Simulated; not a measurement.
# FePt3: a listed cell, distorted in several ways, part 4 of 4

How do energy, forces, pressure and gap of FePt3 change under further strains and shifts, swapped elements? Each case is one self-consistent run.

DFT PBEsol, scalar-relativistic, plane waves, PAW.

### 6 A change within a subgroup

The change: strain xx, yy, zz, yz, xz, xy = +1.4, +1.4, +1.4, +2.0, -2.0, +2.0 %.

Contents of input.yaml:

```yaml
crystal:
  lattice:
    - [3.91937112, 0.07728, -0.07728]
    - [0.07728, 3.91937112, 0.07728]
    - [-0.07728, 0.07728, 3.91937112]
  atoms:
    - { symbol: Fe, position: [0.0, 0.0, 0.0], spin: 3.59 }
    - { symbol: Pt, position: [0.0, 0.5, 0.5], spin: 0.41 }
    - { symbol: Pt, position: [0.5, 0.0, 0.5], spin: 0.41 }
    - { symbol: Pt, position: [0.5, 0.5, 0.0], spin: 0.41 }
basis:
  ecutwfc: 420
kpoints:
  mp_grid: { grid: [9, 9, 9] }
hamiltonian:
  xc: pbesol
scf:
  occupations: { method: gaussian, width: 0.1 }
output:
  forces: true
  stress: true
  eigenvalues: true
  populations: true
magnetization:
  spin_polarized: true
```

Started as:

```console
> dft run input.yaml --threads 1 --pin off --max-ram 2560MiB --backend cpu --events-out ev --progress --plain --runs-dir out
```

Standard output:

```text
Warning: RAYON_NUM_THREADS=1 ignored (pool sized by the plan → 1); use --threads N
Engine: dft, x86_64-unknown-linux-gnu
Pseudopotentials: kind: paw
Pseudopotential: Fe, paw, valence charge 16, recommended cutoff 420 eV (normal), Fe.paw
Pseudopotential: Pt, paw, valence charge 18, recommended cutoff 420 eV (normal), Pt.paw
Functional definition: PBEsol
  exchange = pbesol_x
  correlation = pbesol_c
Crystal: 4 atoms, lattice volume = 60.136 Å³
Basis set: ecut = 420 eV, 1183 PW (Γ), exchange–correlation on 54×54×54 points (8 copies of the dense FFT grid, shifted against one another)
Bands: 45, of which v1, the nominal top of the filled ones, is band 35 counted from 1 (34 counted from 0)
Symmetry: 12 space group operations
Space group: R-3m (ITA 166), of the structure as read, at distance tolerance 3.9e-5 Å
Magnetic group: BNS 166.97 (UNI 1327), of the structure as read, at distance tolerance 3.9e-5 Å
k-points: 85 of 729
Non-local potential: Fe, projectors of the file, l = 0: 3, l = 1: 2, l = 2: 3, l = 3: 1
Non-local potential: Pt, projectors of the file, l = 0: 3, l = 1: 2, l = 2: 2, l = 3: 1
PAW form: soft (Blöchl's): semilocal exchange-correlation on the pseudo side does not see the compensation charge
PAW frozen core: Fe, regenerated for the run's functional, and the local potential with it (the file was generated under x = pbe(κ = 0.804, μ = 0.2195149727645171), c = pbe(β = 0.06672455060314922))
PAW frozen core: Pt, regenerated for the run's functional, and the local potential with it (the file was generated under x = pbe(κ = 0.804, μ = 0.2195149727645171), c = pbe(β = 0.06672455060314922))
PAW one-centre angular grid: Fe, 590 points (default); XC on 64 Gauss nodes
PAW one-centre angular grid: Pt, 590 points (default); XC on 64 Gauss nodes
Initial density: superposition of atomic densities (chi_scale 0.1, normalization cell)
Starting moments: Σ|m| = 4.82 μB on 4 of 4 sites
Initial wavefunctions: pseudopotential atomic-orbital guess
Functional: x = pbesol(κ = 0.804, μ = 0.12345679012345678), c = pbesol(β = 0.046)
SCF iter   1: F=—  HF=-41601.306931 eV  |F-HF|=—  |Δ(HF+E_count)|=         —  Δρ=4.60e-2 (↑3.95e-2 ↓4.60e-2)  dr2=4.23e0  dr2_m=5.70e-2  M=4.306 μB ∫|m|=4.351 μB  β_m=0.30  ethr=3.10e-3  ⟨swp⟩=5.8  Hψ=24829  notcnv=0  defer=59
Mixer restart at iter 1: flushing history
preconditioner: auto → Kerker (q_TF=auto, 2.798 Å⁻¹)  [metal: Δε(μ)=0.006 eV  Ē_g=9.099 eV  σ=0.100 eV  W_gap=0.03  n_scr=24 (ndim 8)  ℏωp=29.5 eV  f_vac=0.000  D(μ)=4.64/eV (n_scr^D=56)]
spin=Collinear: Kerker preconditioning applied to the charge; magnetization (m = ρ↑ − ρ↓) channel mixes plain (no charge-response kernel on spin).
SCF iter   2: F=—  HF=-41600.952538 eV  |F-HF|=—  |Δ(HF+E_count)|=   3.54e-1  Δρ=3.23e-2 (↑2.80e-2 ↓3.23e-2)  dr2=2.28e0  dr2_m=2.28e-2  M=4.244 μB ∫|m|=4.312 μB  β_m=0.63  ethr=3.10e-3  ⟨swp⟩=2.0  Hψ=10075  notcnv=0  defer=509
SCF iter   3: F=—  HF=-41600.872572 eV  |F-HF|=—  |Δ(HF+E_count)|=   8.00e-2  Δρ=1.05e-2 (↑1.05e-2 ↓8.92e-3)  dr2=1.02e-1  dr2_m=2.31e-3  M=4.212 μB ∫|m|=4.352 μB  β_m=0.59  ethr=3.10e-3  ⟨swp⟩=2.3  Hψ=12116  notcnv=0  defer=510
SCF iter   4: F=—  HF=-41600.837118 eV  |F-HF|=—  |Δ(HF+E_count)|=   3.55e-2  Δρ=4.60e-3 (↑4.03e-3 ↓4.60e-3)  dr2=5.16e-2  dr2_m=5.90e-4  M=4.170 μB ∫|m|=4.321 μB  β_m=0.67  ethr=1.46e-4  ⟨swp⟩=2.0  Hψ=15610  notcnv=0  defer=505
SCF iter   5: F=—  HF=-41600.833752 eV  |F-HF|=—  |Δ(HF+E_count)|=   3.37e-3  Δρ=2.83e-3 (↑1.63e-3 ↓2.83e-3)  dr2=3.86e-3  dr2_m=1.40e-3  M=4.214 μB ∫|m|=4.371 μB  β_m=0.83  ethr=7.38e-5  ⟨swp⟩=1.5  Hψ=7882  notcnv=0  defer=505
SCF iter   6: F=—  HF=-41600.837390 eV  |F-HF|=—  |Δ(HF+E_count)|=   3.64e-3  Δρ=1.89e-3 (↑8.65e-4 ↓1.89e-3)  dr2=2.94e-3  dr2_m=2.46e-4  M=4.231 μB ∫|m|=4.391 μB  β_m=0.92  ethr=5.52e-6  ⟨swp⟩=2.5  Hψ=13037  notcnv=0  defer=505
SCF iter   7: F=—  HF=-41600.837758 eV  |F-HF|=—  |Δ(HF+E_count)|=   3.68e-4  Δρ=3.65e-4 (↑1.55e-4 ↓3.65e-4)  dr2=1.20e-4  dr2_m=1.83e-5  M=4.225 μB ∫|m|=4.386 μB  β_m=0.96  ethr=4.21e-6  ⟨swp⟩=2.0  Hψ=12491  notcnv=0  defer=505
SCF iter   8: F=—  HF=-41600.837758 eV  |F-HF|=—  |Δ(HF+E_count)|=   4.16e-8  Δρ=5.64e-5 (↑4.67e-5 ↓5.64e-5)  dr2=3.90e-6  dr2_m=1.79e-7  M=4.227 μB ∫|m|=4.388 μB  β_m=0.98  ethr=1.71e-7  ⟨swp⟩=1.4  Hψ=9020  notcnv=0  defer=505
SCF iter   9: F=—  HF=-41600.837758 eV  |F-HF|=—  |Δ(HF+E_count)|=   5.64e-7  Δρ=1.65e-5 (↑1.65e-5 ↓1.62e-5)  dr2=4.79e-7  dr2_m=7.89e-9  M=4.227 μB ∫|m|=4.388 μB  β_m=0.99  ethr=5.57e-9  ⟨swp⟩=2.4  Hψ=11594  notcnv=0  defer=505
SCF iter  10: F=—  HF=-41600.837758 eV  |F-HF|=—  |Δ(HF+E_count)|=   5.20e-8  Δρ=1.35e-5 (↑3.21e-6 ↓1.35e-5)  dr2=1.82e-7  dr2_m=2.63e-8  M=4.226 μB ∫|m|=4.388 μB  β_m=0.99  ethr=6.85e-10  ⟨swp⟩=2.1  Hψ=12136  notcnv=0  defer=505
SCF iter  11: F=—  HF=-41600.837758 eV  |F-HF|=—  |Δ(HF+E_count)|=   4.55e-9  Δρ=6.14e-6 (↑1.42e-6 ↓6.14e-6)  dr2=4.23e-8  dr2_m=3.77e-9  M=4.226 μB ∫|m|=4.388 μB  β_m=1.00  ethr=2.60e-10  ⟨swp⟩=1.0  Hψ=7650  notcnv=0  defer=505
SCF iter  12: F=-41600.837758 eV  HF=-41600.837758 eV  |F-HF|=7.49e-10  |Δ(HF+E_count)|=   2.87e-9  Δρ=7.23e-7 (↑2.72e-7 ↓7.23e-7)  dr2=7.82e-10  dr2_m=3.33e-11  M=4.226 μB ∫|m|=4.388 μB  ethr=6.05e-11  ⟨swp⟩=7.6  Hψ=28890  notcnv=0
SCF 1 converged in 12 iterations: F = -41600.837758 eV  dr2 = 7.82e-10
SCF converged after 12 iterations
Magnetization: 4.2265 μB (37.1132 up, 32.8868 down)
Absolute magnetization: 4.3885 μB (∫|ρ↑−ρ↓|, with the PAW one-centre terms)
Spin contamination: 0.1194 ħ² per cell (⟨S²⟩ above its minimum at these occupations)
Per-site moments (μB) at R_I (Å): [(3.2877397657717, 1.1211203845797144), (0.3263556718579776, 1.1211203845797144), (0.32635567185797854, 1.1211203845797144), (0.3263556718579774, 1.1211203845797144)]
Free energy (F): -41600.837758 eV
Harris-Foulkes:  -41600.837758 eV  (|F-HF|=7.49e-10)
Internal energy: -41600.815700 eV  (E = F + TS)
E sigma→0 (E₀):  -41600.826729 eV
Entropy (-TS):   -0.022058 eV (-5.515 meV/atom)
Fermi energy:    20.971621 eV
--- Per-component energies (eV) ---
  E_band       = -705.120981
  E_kinetic    = 2253.979683
  E_local      = -6793.544640  (includes V_loc(G=0)·N_el)
  E_nonlocal   = 833.448230
  E_hartree    = 2614.604709
  E_xc         = -895.440015
  E_vxc        = -1055.045970  (∫ρ·V_xc dr)
  E_paw        = -29285.758274  (= ΣΔE_a)
  E_vpaw       = -1173.168271  (= ΣTr[D̂ρ^β])
  E_aug_tail   = 0.001451  (compensation charges beyond the density's cutoff)
  E_ewald      = -10329.146990
  E_core_change = 1.040145  (= ΣΔE_core)
  E_smearing   = -0.022058  (= −TS)
  E_closure    = 0.000000  (closes the sum)
  Σ components = -41600.837758   (vs F -41600.837758, Δ=0.00e0)
--- Forces (eV/Å), atoms counted from 1 ---
  atom   1  Fe    -0.00000000     0.00000000    -0.00000000
  atom   2  Pt     0.00000000     0.00000000    -0.00000000
  atom   3  Pt     0.00000000     0.00000000     0.00000000
  atom   4  Pt     0.00000000     0.00000000     0.00000000
  max |Σ_I F_I| component: 6.05e-29 eV/Å
--- Stress (GPa, compression-positive) ---
       -9.604073      -3.657442       3.657442
       -3.657442      -9.604073      -3.657442
        3.657442      -3.657442      -9.604073
  P = ⅓ Tr σ = -9.6041 GPa (-96.041 kbar)
--- Band table (eV; the first three rows and the last of 170) ---
  k-point 0 ↑: bands = ["-77.6859", "-77.6512", "-77.6512", "-68.3924", "-34.5784", "-34.5784", "-34.4982", "-32.0772", "-32.0772", "-31.9750", "-31.8337", "-31.8134", "-31.8134", "-31.7159", "-31.7035", "-31.7035", "11.0874", "13.9164", "14.4679", "14.4679", "14.6827", "14.6827", "14.7571", "16.9878", "16.9878", "17.5825", "18.5470", "18.5470", "19.8584", "19.8584", "19.9671", "20.1636", "20.1636", "20.8076", "21.3274", "21.3274", "21.4851", "22.4461", "22.4884", "22.4884", "28.9405", "28.9405", "30.1199", "30.9983", "30.9983"]
  k-point 1 ↑: bands = ["-77.6850", "-77.6521", "-77.6512", "-68.3924", "-34.5783", "-34.5782", "-34.4979", "-32.0727", "-32.0671", "-31.9703", "-31.8333", "-31.8162", "-31.8138", "-31.7250", "-31.7088", "-31.7084", "11.2456", "14.0176", "14.5151", "14.5867", "14.7510", "14.7725", "14.8381", "16.9577", "17.0566", "17.5916", "18.4722", "18.5625", "19.5397", "19.6006", "19.8648", "20.0154", "20.1052", "20.6204", "20.7525", "20.9043", "21.3768", "21.7378", "23.3096", "23.3239", "28.8695", "28.9961", "30.5868", "31.1348", "31.2206"]
  k-point 2 ↑: bands = ["-77.6824", "-77.6547", "-77.6512", "-68.3924", "-34.5780", "-34.5777", "-34.4972", "-32.0608", "-32.0379", "-31.9568", "-31.8320", "-31.8251", "-31.8150", "-31.7555", "-31.7229", "-31.7166", "11.7062", "14.2849", "14.6361", "14.9206", "14.9320", "15.0380", "15.0967", "16.8149", "17.2618", "17.6816", "18.2637", "18.5665", "18.7727", "18.7784", "19.4984", "19.8722", "19.9705", "20.0447", "20.1080", "20.2905", "20.4266", "21.3539", "24.6653", "24.6654", "28.4915", "28.6823", "30.9002", "31.1027", "32.1119"]
  k-point 84 ↓: bands = ["-77.4721", "-77.4721", "-77.4637", "-64.6767", "-31.9429", "-31.7613", "-31.7613", "-31.7605", "-31.5182", "-31.5182", "-31.4887", "-31.4887", "-31.4523", "-30.9002", "-30.9002", "-30.8931", "14.3385", "14.3385", "14.4097", "14.5213", "16.9039", "17.3691", "17.3691", "17.8779", "17.8779", "18.2888", "18.8025", "18.8025", "19.7322", "19.7322", "20.0583", "20.4112", "20.8740", "21.4674", "21.4674", "21.6438", "21.6438", "22.1483", "22.1483", "22.2315", "26.1457", "26.1457", "27.2152", "28.6992", "35.4574"]
--- Löwdin populations: 4 sites ---
  site symbol       q [e]    m [muB]
     0     Fe     15.4044     3.2526
     1     Pt     17.9685     0.3516
     2     Pt     17.9685     0.3516
     3     Pt     17.9685     0.3516
  spilling = 0.009859 (of n_electrons = 70.000000)
```

It took 23 s on 1 thread of Intel Xeon 6975P-C (Granite Rapids), shared host; peak memory 0.65 GiB.

Site by site:

```
atom  moment in the atom's sphere (μB)  Löwdin electrons
 Fe1                              3.29             15.40
 Pt2                              0.33             17.97
 Pt3                              0.33             17.97
 Pt4                              0.33             17.97
```

The Löwdin counts miss 0.69 of the 70 electrons, which the atomic orbitals do not span, so they are no charges.

### 7 All points side by side

This closing draws on all 4 parts.

| step | case | energy (meV/atom) | pressure (GPa) | largest force (eV/Å) | gap on the mesh (eV) |
| --- | --- | --- | --- | --- | --- |
|  | listed cell, run earlier | 0 | -0.9 | 0.00 | 0.00 |
| 3 | substitution of an element, cell strained: Pt → Ta | n/a | -22.8 | 0.00 | 0.00 |
| 5 | a change within a subgroup | +87.6* | -10.4 | 0.90 | 0.00 |
| 6 | a change within a subgroup | +44.1* | -9.6 | 0.00 | 0.00 |

Energies are counted from the listed cell, with the smearing taken to zero; a star marks another k mesh, which can shift energies by itself, so starred rows don't rank against the others. Other atoms or functionals have another zero of energy (n/a). A gap of 0.00 means none on the mesh at this level.

At the listed geometry the pressure is -0.9 GPa and the largest force 0.00 eV/Å: close to this functional's equilibrium. Among the distorted cells of the listed formula and level the largest force, 0.90 eV/Å, acts on Fe1 in step 5. The distorted cells of the listed formula and level show no gap on the mesh. The runs treat Pt, Ta without spin-orbit coupling.
